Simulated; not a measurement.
**Nb3I8: relaxation and properties**

This session takes Nb3I8 and sets out to relax cell and atoms.

Computed with an electronic-structure code (DFT LDA, scalar-relativistic, plane waves, PAW, unless a step's input says otherwise).

**What was measured.**

“Spectroscopic evidence of flat bands in breathing kagome semiconductor Nb3I8”, 2022, arxiv:2203.10547 quotes, for a bulk crystal of Nb3I8: lattice constant c 41.715 Å.

The runs below are set against these values where they give the same quantity.

## Step 1: The structure to begin with

Symmetry: R-3m, No. 166, trigonal system. The conventional cell has a = 7.600 Å, b = 7.600 Å, c = 41.715 Å, α = 90.00°, β = 90.00°, γ = 120.00°. Around Nb (site symmetry m) lie 6 I at 2.74 to 3.01 Å and 2 Nb at 3.00 Å. I (site symmetry 3m) has 3 Nb at 3.01 Å in its first shell of neighbours. Around I (site symmetry 3m) lie 3 Nb at 2.77 Å. I (site symmetry m) is surrounded by 2 Nb at 2.93 Å. I (site symmetry m) has 2 Nb at 2.74 Å in its first shell of neighbours.

Coordinates:

```
CELL_PARAMETERS angstrom
3.80000 2.19393 13.90500
-3.80000 2.19393 13.90500
0.00000 -4.38786 13.90500
ATOMIC_POSITIONS crystal
Nb 0.54800 0.15300 0.54800
Nb 0.54800 0.54800 0.15300
Nb 0.15300 0.54800 0.54800
Nb 0.45200 0.84700 0.45200
Nb 0.84700 0.45200 0.45200
Nb 0.45200 0.45200 0.84700
I 0.21620 0.21620 0.21620
I 0.78380 0.78380 0.78380
I 0.36460 0.36460 0.36460
I 0.63540 0.63540 0.63540
I 0.88260 0.37160 0.88260
I 0.88260 0.88260 0.37160
I 0.37160 0.88260 0.88260
I 0.11740 0.62840 0.11740
I 0.62840 0.11740 0.11740
I 0.11740 0.11740 0.62840
I 0.29260 0.79760 0.29260
I 0.29260 0.29260 0.79760
I 0.79760 0.29260 0.29260
I 0.70740 0.20240 0.70740
I 0.20240 0.70740 0.70740
I 0.70740 0.70740 0.20240
```

The structure comes from the Crystallography Open Database.

## Step 2: Probe: one point at the start

The input, input.yaml:

```yaml
crystal:
  lattice:
    - [3.8, 2.1939310229, 13.905]
    - [-3.8, 2.1939310229, 13.905]
    - [0.0, -4.3878620458, 13.905]
  atoms:
    - { symbol: Nb, position: [0.548, 0.153, 0.548] }
    - { symbol: Nb, position: [0.548, 0.548, 0.153] }
    - { symbol: Nb, position: [0.153, 0.548, 0.548] }
    - { symbol: Nb, position: [0.452, 0.847, 0.452] }
    - { symbol: Nb, position: [0.847, 0.452, 0.452] }
    - { symbol: Nb, position: [0.452, 0.452, 0.847] }
    - { symbol: I, position: [0.2162, 0.2162, 0.2162] }
    - { symbol: I, position: [0.7838, 0.7838, 0.7838] }
    - { symbol: I, position: [0.3646, 0.3646, 0.3646] }
    - { symbol: I, position: [0.6354, 0.6354, 0.6354] }
    - { symbol: I, position: [0.8826, 0.3716, 0.8826] }
    - { symbol: I, position: [0.8826, 0.8826, 0.3716] }
    - { symbol: I, position: [0.3716, 0.8826, 0.8826] }
    - { symbol: I, position: [0.1174, 0.6284, 0.1174] }
    - { symbol: I, position: [0.6284, 0.1174, 0.1174] }
    - { symbol: I, position: [0.1174, 0.1174, 0.6284] }
    - { symbol: I, position: [0.2926, 0.7976, 0.2926] }
    - { symbol: I, position: [0.2926, 0.2926, 0.7976] }
    - { symbol: I, position: [0.7976, 0.2926, 0.2926] }
    - { symbol: I, position: [0.7074, 0.2024, 0.7074] }
    - { symbol: I, position: [0.2024, 0.7074, 0.7074] }
    - { symbol: I, position: [0.7074, 0.7074, 0.2024] }
basis:
  ecutwfc: 420
kpoints:
  mp_grid: { grid: [3, 3, 3] }
hamiltonian:
  xc: lda
scf:
  occupations: { method: gaussian, width: 0.1 }
output:
  forces: true
  stress: true
  eigenvalues: true
```

On the command line:

```bash
$ dft run input.yaml --threads 8 --pin off --max-ram 22528MiB --backend cpu --events-out ev --progress --plain --runs-dir out
```

What it wrote (excerpt; [...] marks lines left out):

```text
Warning: RAYON_NUM_THREADS=8 ignored (pool sized by the plan → 8); use --threads N
[...]
Pseudopotentials: kind: paw
Pseudopotential: Nb, paw, valence charge 13, recommended cutoff 420 eV (normal), Nb.paw
Pseudopotential: I, paw, valence charge 17, recommended cutoff 420 eV (normal), I.paw
Functional definition: SPW92
[...]
Crystal: 22 atoms, lattice volume = 695.551 Å³
Basis set: ecut = 420 eV, 13619 PW (Γ), FFT grids on a1−a3, a2−a3, a3
Bands: 210, of which v1, the nominal top of the filled ones, is band 175 counted from 1 (174 counted from 0)
Symmetry: 12 space group operations
Space group: R-3m (ITA 166), of the structure as read, at distance tolerance 8.9e-5 Å
k-points: 6 of 27
[...]
SCF iter   1: F=—  HF=-144361.784794 eV  |F-HF|=—  |Δ(HF+E_count)|=         —  Δρ=6.01e-3  dr2=1.61e-1  ethr=1.77e-3  ⟨swp⟩=6.8  Hψ=5110  notcnv=0  defer=33
[...]
SCF iter   9: F=-144361.753622 eV  HF=-144361.753622 eV  |F-HF|=3.70e-9  |Δ(HF+E_count)|=   3.48e-8  Δρ=2.56e-6  dr2=3.64e-8  ethr=2.86e-11  ⟨swp⟩=13.0  Hψ=5757  notcnv=0
[...]
SCF converged after 9 iterations
Free energy (F): -144361.753622 eV
[...]
E sigma→0 (E₀):  -144361.749356 eV
Entropy (-TS):   -0.008532 eV (-0.388 meV/atom)
Fermi energy:    9.422333 eV
[...]
--- Forces (eV/Å), atoms counted from 1 ---
  atom   1  Nb    -0.22918745     0.13232144    -0.28823466
  atom   2  Nb     0.00000000    -0.26464288    -0.28823466
  atom   3  Nb     0.22918745     0.13232144    -0.28823466
  atom   4  Nb     0.22918745    -0.13232144     0.28823466
  atom   5  Nb    -0.22918745    -0.13232144     0.28823466
  atom   6  Nb    -0.00000000     0.26464288     0.28823466
  atom   7  I      0.00000000     0.00000000     0.20906334
  atom   8  I     -0.00000000    -0.00000000    -0.20906334
[...]
--- Stress (GPa, compression-positive) ---
       -2.991081       0.000000      -0.000000
        0.000000      -2.991081      -0.000000
       -0.000000      -0.000000      -2.857264
  P = ⅓ Tr σ = -2.9465 GPa (-29.465 kbar)
--- Band table (eV; the first three rows and the last of 6) ---
[...]
```

Wall time 8.4 s (8 threads of Intel Xeon at 2.70GHz, shared host); peak memory 3.7 GiB.

Read-out: pressure -2.9 GPa, largest force 0.80 eV/Å, gap on this mesh 0.17 eV. With stress or forces this large, a rough relaxation on a coarse mesh goes ahead of the careful one.

## Step 3: A loose first relaxation

Changes to input.yaml since step 2:

```diff
@@ -40 +40,6 @@
   eigenvalues: true
+relax:
+  adjacent_minimum: "off"
+  f_tol: 0.05
+  max_steps: 80
+  cell: { stress_tol: 0.5 }
```

On the command line:

```bash
$ dft run input.yaml --threads 8 --pin off --max-ram 22528MiB --backend cpu --events-out ev --progress --plain --runs-dir out
```

What it wrote:

```text
Warning: RAYON_NUM_THREADS=8 ignored (pool sized by the plan → 8); use --threads N
basis.fft_grid_basis auto: the FFT boxes are laid along the combinations [[1, 0, -1], [0, 1, -1], [0, 0, 1]] of the cell's own vectors, 7.600, 7.600 and 14.581 Å long. The dense box has 54×54×100 points. Along the cell's own vectors, as sized, it would have 100×100×100, 3.43 times as many. Of the 12 symmetry operations that the crystal satisfies within crystal.symmetry.tolerance (time reversal apart; of a slab, those that keep its plane) the dense box along the cell's own vectors carries 12, and the one as laid loses 8 of those. basis.fft_grid_basis: typed keeps the cell's own vectors: state it where this run's energies or levels are differenced outside the engine with another run's, or held beside a run that keeps those vectors.
Engine: dft, x86_64-unknown-linux-gnu
[... 4 set-up lines as earlier in the session ...]
  exchange = slater_x
  correlation = pw_c
Crystal: 22 atoms, lattice volume = 695.551 Å³
Basis set: ecut = 420 eV, 13619 PW (Γ), FFT grids on a1−a3, a2−a3, a3
Bands: 210, of which v1, the nominal top of the filled ones, is band 175 counted from 1 (174 counted from 0)
[... 2 set-up lines as earlier in the session ...]
k-points: 6 of 27
Non-local potential: Nb, projectors of the file, l = 0: 3, l = 1: 2, l = 2: 2, l = 3: 1
Non-local potential: I, projectors of the file, l = 0: 2, l = 1: 2, l = 2: 2, l = 3: 2
PAW form: soft (Blöchl's): semilocal exchange-correlation on the pseudo side does not see the compensation charge
PAW frozen core: Nb, regenerated for the run's functional, and the local potential with it (the file was generated under x = pbe(κ = 0.804, μ = 0.2195149727645171), c = pbe(β = 0.06672455060314922))
PAW frozen core: I, regenerated for the run's functional, and the local potential with it (the file was generated under x = pbe(κ = 0.804, μ = 0.2195149727645171), c = pbe(β = 0.06672455060314922))
PAW one-centre angular grid: Nb, 590 points (default); XC on 64 Gauss nodes
PAW one-centre angular grid: I, 590 points (default); XC on 64 Gauss nodes
Initial density: superposition of atomic densities (neutral atoms: chi_scale 0, normalization atom), corrected by the library's trained network
Initial wavefunctions: pseudopotential atomic-orbital guess
Functional: x = slater, c = lda
SCF iter   1: F=—  HF=-144361.784794 eV  |F-HF|=—  |Δ(HF+E_count)|=         —  Δρ=6.01e-3  dr2=1.61e-1  ethr=1.77e-3  ⟨swp⟩=6.8  Hψ=5110  notcnv=0  defer=33
preconditioner: auto → LDOS  [insulator: Δε(μ)=0.186 eV  Ē_g=8.298 eV  σ=0.100 eV  W_gap=0.78  n_scr=154 (ndim 8)  ℏωp=16.8 eV  f_vac=0.062  D(μ)=1.47/eV (n_scr^D=2)  ε∞_Penn≈5.1  β→1.0]
SCF iter   2: F=—  HF=-144361.855911 eV  |F-HF|=—  |Δ(HF+E_count)|=   7.11e-2  Δρ=3.69e-3  dr2=5.41e-1  ethr=4.59e-5  ⟨swp⟩=2.2  Hψ=2499  notcnv=0  defer=170
SCF iter   3: F=—  HF=-144361.795968 eV  |F-HF|=—  |Δ(HF+E_count)|=   5.99e-2  Δρ=2.35e-3  dr2=2.89e-1  ethr=4.59e-5  ⟨swp⟩=3.0  Hψ=2170  notcnv=0  defer=170
SCF iter   4: F=—  HF=-144361.758786 eV  |F-HF|=—  |Δ(HF+E_count)|=   3.72e-2  Δρ=8.95e-4  dr2=2.45e-2  ethr=4.59e-5  ⟨swp⟩=2.0  Hψ=1428  notcnv=0  defer=147
SCF iter   5: F=—  HF=-144361.753835 eV  |F-HF|=—  |Δ(HF+E_count)|=   4.95e-3  Δρ=2.00e-4  dr2=1.26e-3  ethr=7.01e-6  ⟨swp⟩=2.0  Hψ=1524  notcnv=0  defer=81
SCF iter   6: F=—  HF=-144361.753565 eV  |F-HF|=—  |Δ(HF+E_count)|=   2.70e-4  Δρ=6.26e-5  dr2=9.32e-5  ethr=3.61e-7  ⟨swp⟩=2.0  Hψ=1678  notcnv=0  defer=37
SCF iter   7: F=—  HF=-144361.753623 eV  |F-HF|=—  |Δ(HF+E_count)|=   5.75e-5  Δρ=1.97e-5  dr2=4.24e-6  ethr=2.66e-8  ⟨swp⟩=2.0  Hψ=1621  notcnv=0  defer=37
SCF iter   8: F=—  HF=-144361.753622 eV  |F-HF|=—  |Δ(HF+E_count)|=   5.73e-7  Δρ=8.28e-6  dr2=3.63e-7  ethr=1.21e-9  ⟨swp⟩=2.0  Hψ=1581  notcnv=0  defer=37
SCF iter   9: F=-144361.753622 eV  HF=-144361.753622 eV  |F-HF|=3.23e-9  |Δ(HF+E_count)|=   3.44e-8  Δρ=2.54e-6  dr2=3.54e-8  ethr=2.86e-11  ⟨swp⟩=14.8  Hψ=7077  notcnv=0
SCF 1 converged in 9 iterations: F = -144361.753622 eV  dr2 = 3.54e-8
relax step   1: F+E_penalty+E_count = -144361.75362237 eV  Δ(F+E_penalty+E_count) = +0.000e0 eV  max|allowed force component| = 7.980e-1 eV/Å  Δτ_max = 0.0000 Å  P = -2.946 GPa  Ω = 695.551 Å³  (9 SCF iters, dr2 threshold 1.00e-7 eV, accepted)
[... 15 lines left out ...]
relax step   2: F+E_penalty+E_count = -144360.72368220 eV  Δ(F+E_penalty+E_count) = +1.030e0 eV  max|allowed force component| = 2.361e0 eV/Å  Δτ_max = 0.1555 Å  P = +5.781 GPa  Ω = 611.274 Å³  energy of the carried Pulay correction = +1.717e-2 eV  (9 SCF iters, dr2 threshold 2.20e-6 eV, rejected (line search))
[... 16 lines left out ...]
relax step   3: F+E_penalty+E_count = -144362.04676828 eV  Δ(F+E_penalty+E_count) = -2.931e-1 eV  max|allowed force component| = 2.407e-1 eV/Å  Δτ_max = 0.0853 Å  P = -0.662 GPa  Ω = 668.025 Å³  energy of the carried Pulay correction = +5.373e-3 eV  (11 SCF iters, accepted)
[... 13 lines left out ...]
relax step   4: F+E_penalty+E_count = -144362.11131051 eV  Δ(F+E_penalty+E_count) = -6.454e-2 eV  max|allowed force component| = 1.063e-1 eV/Å  Δτ_max = 0.1000 Å  P = -0.014 GPa  Ω = 656.112 Å³  energy of the carried Pulay correction = +7.767e-3 eV  (8 SCF iters, dr2 threshold 2.20e-6 eV, accepted)
[... 11 lines left out ...]
relax step   5: F+E_penalty+E_count = -144362.11941303 eV  Δ(F+E_penalty+E_count) = -8.103e-3 eV  max|allowed force component| = 3.046e-2 eV/Å  Δτ_max = 0.0246 Å  P = +0.011 GPa  Ω = 656.116 Å³  energy of the carried Pulay correction = +7.766e-3 eV  (6 SCF iters, dr2 threshold 7.06e-7 eV, accepted)
[... 11 lines left out ...]
relax step   6: F+E_penalty+E_count = -144362.11156603 eV  Δ(F+E_penalty+E_count) = +7.847e-3 eV  max|allowed force component| = 3.029e-2 eV/Å  Δτ_max = 0.0000 Å  P = +0.010 GPa  Ω = 656.116 Å³  stress off target by 2.92e-2 GPa  SCF on the basis re-selected at this cell (its energy is not comparable with the rows above)  (6 SCF iters)
basis re-selected at this cell: Δ(F+E_penalty+E_count) = +7.847e-3 eV, ΔP = -0.000 GPa vs the last step (what re-selecting the basis moved, of the pressure what is left beyond the Pulay correction that the steps carried, after the strain that the cell walked since its last selection, with what the two solves' SCF thresholds leave and, on support functions, any second-order correction that the steps lacked; it is no measure of the basis error at this ecutwfc). The dense FFT grid was sized anew with the basis: this SCF ran on 50×50×96 points, the steps before it on 54×54×100, so part of this shift can come from that change (see relax.cell in the input reference). This SCF's stress stands 2.92e-2 GPa from its target on what of the cell is left free (relax.cell.stress_tol is 5.00e-1 GPa) and its largest allowed force component is 3.03e-2 eV/Å (relax.f_tol is 5.00e-2 eV/Å): within both
SCF converged after 6 iterations
Free energy (F): -144362.111566 eV
Harris-Foulkes:  -144362.111566 eV  (|F-HF|=1.40e-9)
Internal energy: -144362.106851 eV  (E = F + TS)
E sigma→0 (E₀):  -144362.109208 eV
Entropy (-TS):   -0.004715 eV (-0.214 meV/atom)
Fermi energy:    10.308689 eV
--- Per-component energies (eV) ---
  E_band       = -6329.758166
  E_kinetic    = 5421.888649
  E_local      = -36286.129881  (includes V_loc(G=0)·N_el)
  E_nonlocal   = -620.984769
  E_hartree    = 17939.224048
  E_xc         = -3091.306493
  E_vxc        = -3344.830577  (∫ρ·V_xc dr)
  E_paw        = -92350.286845  (= ΣΔE_a)
  E_vpaw       = -7378.151720  (= ΣTr[D̂ρ^β])
  E_aug_tail   = 0.001011  (compensation charges beyond the density's cutoff)
  E_ewald      = -35389.566177
  E_core_change = 15.053607  (= ΣΔE_core)
  E_smearing   = -0.004715  (= −TS)
  E_closure    = 0.000000  (closes the sum)
  Σ components = -144362.111566   (vs F -144362.111566, Δ=0.00e0)
--- Forces (eV/Å), atoms counted from 1 ---
  atom   1  Nb    -0.02623250     0.01514534    -0.00711157
  atom   2  Nb    -0.00000000    -0.03029068    -0.00711157
  atom   3  Nb     0.02623250     0.01514534    -0.00711157
  atom   4  Nb     0.02623250    -0.01514534     0.00711157
  atom   5  Nb    -0.02623250    -0.01514534     0.00711157
  atom   6  Nb     0.00000000     0.03029068     0.00711157
  atom   7  I      0.00000000     0.00000000     0.00209773
  atom   8  I     -0.00000000    -0.00000000    -0.00209773
  atom   9  I      0.00000000     0.00000000     0.00704040
  atom  10  I     -0.00000000    -0.00000000    -0.00704040
  atom  11  I     -0.00309045     0.00178427     0.00996682
  atom  12  I      0.00000000    -0.00356854     0.00996682
  atom  13  I      0.00309045     0.00178427     0.00996682
  atom  14  I      0.00309045    -0.00178427    -0.00996682
  atom  15  I     -0.00309045    -0.00178427    -0.00996682
  atom  16  I     -0.00000000     0.00356854    -0.00996682
  atom  17  I      0.01199129    -0.00692318    -0.00251438
  atom  18  I      0.00000000     0.01384635    -0.00251438
  atom  19  I     -0.01199129    -0.00692318    -0.00251438
  atom  20  I     -0.01199129     0.00692318     0.00251438
  atom  21  I      0.01199129     0.00692318     0.00251438
  atom  22  I     -0.00000000    -0.01384635     0.00251438
  max |Σ_I F_I| component: 1.39e-17 eV/Å
--- Stress (GPa, compression-positive) ---
        0.029211       0.000000      -0.000000
        0.000000       0.029211      -0.000000
       -0.000000      -0.000000      -0.027074
  P = ⅓ Tr σ = 0.0104 GPa (0.104 kbar)
--- Band table (eV; the first three rows and the last of 6) ---
  k-point 0: bands = ["-45.0831", "-45.0831", "-45.0286", "-45.0286", "-45.0286", "-45.0286", "-36.1214", "-36.1214", "-36.1212", "-36.1212", "-36.1212", "-36.1212", "-36.0884", "-36.0884", "-36.0884", "-36.0884", "-35.6157", "-35.6157", "-35.6157", "-35.6157", "-35.5845", "-35.5845", "-35.5842", "-35.5842", "-35.5837", "-35.5830", "-35.5744", "-35.5744", "-35.5744", "-35.5744", "-35.5738", "-35.5735", "-35.5730", "-35.5730", "-35.5729", "-35.5729", "-35.5588", "-35.5587", "-35.5213", "-35.5204", "-35.5184", "-35.5184", "-35.5183", "-35.5183", "-35.5103", "-35.5103", "-35.5102", "-35.5102", "-35.5083", "-35.5075", "-35.5013", "-35.5007", "-35.5001", "-35.5001", "-35.4999", "-35.4999", "-35.0738", "-35.0738", "-35.0731", "-35.0731", "-35.0730", "-35.0730", "-35.0729", "-35.0729", "-35.0728", "-35.0728", "-35.0716", "-35.0715", "-35.0245", "-35.0245", "-35.0244", "-35.0244", "-35.0216", "-35.0216", "-34.9866", "-34.9865", "-34.9837", "-34.9837", "-34.9837", "-34.9837", "-34.9818", "-34.9817", "-34.9805", "-34.9805", "-34.9805", "-34.9805", "-21.4461", "-21.4461", "-21.3279", "-21.3279", "-21.3279", "-21.3279", "-21.3210", "-21.3209", "-21.2535", "-21.2535", "-21.2535", "-21.2535", "-21.0877", "-21.0877", "-20.9538", "-20.9538", "-20.9538", "-20.9538", "-4.5467", "-4.2773", "-4.0746", "-3.8592", "-3.3178", "-3.3178", "-3.2881", "-3.2729", "-3.1590", "-3.1590", "-3.1227", "-3.1138", "-2.7377", "-2.7377", "-2.6708", "-2.6708", "3.9436", "3.9436", "4.0801", "4.0801", "4.0880", "4.3271", "4.4684", "4.6954", "4.6954", "4.7906", "4.9648", "4.9648", "4.9750", "5.3384", "5.4430", "5.5951", "5.8716", "5.8716", "6.2806", "6.2806", "6.6742", "6.7856", "6.7856", "6.8669", "6.8886", "6.9166", "6.9166", "7.1394", "7.1450", "7.1450", "7.1725", "7.2299", "7.2299", "7.2573", "7.2573", "7.4278", "7.6855", "7.6887", "7.6887", "8.3103", "8.3103", "8.3844", "8.3844", "8.6005", "8.7583", "8.9740", "9.1497", "9.1497", "9.1539", "9.1539", "9.3935", "9.3935", "9.5226", "9.5226", "9.9581", "10.4951", "11.1349", "11.1349", "11.1664", "11.1664", "11.5135", "11.6287", "11.7379", "11.7379", "12.0194", "12.0194", "12.1683", "12.3145", "12.3145", "12.3194", "12.3194", "12.3856", "12.5883", "12.5883", "12.6202", "12.6202", "12.8140", "13.1772", "13.6051", "13.8467", "13.8467", "13.8614", "14.0843", "14.3462", "14.3462", "14.7527", "14.7527", "15.0222", "15.0725", "15.0989"]
[... 3 lines left out ...]
--- Relaxed structure (5 steps of the walk, 4 accepted, 1 SCFs on fresh bases) ---
  F+E_penalty+E_count = -144362.11156603 eV   max|allowed force component| = 3.029e-2 eV/Å   (the final SCF, on the basis selected at the relaxed cell)
  cell:  # Å, volume = 656.1160 Å³
    - [3.7350707292945016, 2.1564440910004734, 13.576641365763834]
    - [-3.7350707292945016, 2.1564440910004734, 13.576641365763834]
    - [-3.459854939614533e-33, -4.312888182000945, 13.576641365763834]
  atoms:
    - { symbol: Nb, position: [0.547778539947407, 0.15171015273975702, 0.547778539947407] }
    - { symbol: Nb, position: [0.5477785399474069, 0.5477785399474069, 0.1517101527397572] }
    - { symbol: Nb, position: [0.15171015273975702, 0.547778539947407, 0.547778539947407] }
    - { symbol: Nb, position: [0.45222146005259317, 0.8482898472602429, 0.4522214600525932] }
    - { symbol: Nb, position: [0.8482898472602429, 0.45222146005259317, 0.4522214600525932] }
    - { symbol: Nb, position: [0.4522214600525932, 0.4522214600525932, 0.8482898472602429] }
    - { symbol: I, position: [0.21617660853883314, 0.21617660853883314, 0.21617660853883314] }
    - { symbol: I, position: [0.7838233914611671, 0.7838233914611671, 0.7838233914611671] }
    - { symbol: I, position: [0.36410652553472983, 0.36410652553472983, 0.36410652553472983] }
    - { symbol: I, position: [0.6358934744652703, 0.6358934744652703, 0.6358934744652703] }
    - { symbol: I, position: [0.8827128591785556, 0.37027640926088135, 0.8827128591785558] }
    - { symbol: I, position: [0.8827128591785557, 0.8827128591785557, 0.3702764092608814] }
    - { symbol: I, position: [0.37027640926088135, 0.8827128591785556, 0.8827128591785558] }
    - { symbol: I, position: [0.11728714082144442, 0.6297235907391187, 0.11728714082144445] }
    - { symbol: I, position: [0.6297235907391187, 0.11728714082144442, 0.11728714082144445] }
    - { symbol: I, position: [0.11728714082144451, 0.11728714082144451, 0.6297235907391188] }
    - { symbol: I, position: [0.2938426899885738, 0.7967541231744197, 0.2938426899885738] }
    - { symbol: I, position: [0.293842689988574, 0.293842689988574, 0.7967541231744196] }
    - { symbol: I, position: [0.7967541231744197, 0.2938426899885738, 0.2938426899885738] }
    - { symbol: I, position: [0.7061573100114265, 0.20324587682558048, 0.7061573100114263] }
    - { symbol: I, position: [0.20324587682558048, 0.7061573100114265, 0.7061573100114263] }
    - { symbol: I, position: [0.7061573100114262, 0.7061573100114262, 0.20324587682558037] }
```

It took 66 s on 8 threads of Intel Xeon at 2.70GHz, shared host; peak memory 3.7 GiB.

The steps of the relaxation:

| step | energy from step 1 (eV/cell) | largest force component (eV/Å) | pressure (GPa) | volume (Å³) |
| --- | --- | --- | --- | --- |
| 1 | 0.0000 | 0.7980 | -2.95 | 695.55 |
| 2 | 1.0299 | 2.3614 | 5.78 | 611.27 |
| 3 | -0.2931 | 0.2407 | -0.66 | 668.02 |
| 4 | -0.3577 | 0.1063 | -0.01 | 656.11 |
| 5 | -0.3658 | 0.0305 | 0.01 | 656.12 |
| 6 | -0.3579 | 0.0303 | 0.01 | 656.12 |

Step 1 is the start. Step 6 repeats the geometry before it on a plane-wave basis chosen anew for that cell, so its energy need not be comparable with the rows above. Step 2 was tried and not accepted.

|  | before | after | change |
| --- | --- | --- | --- |
| a (Å) | 14.581 | 14.245 | -2.3 % |
| b (Å) | 14.581 | 14.245 | -2.3 % |
| c (Å) | 14.581 | 14.245 | -2.3 % |
| α (°) | 30.21 | 30.40 | +0.6 % |
| β (°) | 30.21 | 30.40 | +0.6 % |
| γ (°) | 30.21 | 30.40 | +0.6 % |
| volume (Å³/atom) | 31.62 | 29.82 | -5.7 % |
| shortest distance (Å) | 2.745 | 2.710 | -1.3 % |
| space group (0.01 Å) | R-3m | R-3m | same |

Forces and stress were held to the start's 12 operations: a distortion of lower symmetry was not tested.

[end of part 1 of 2]
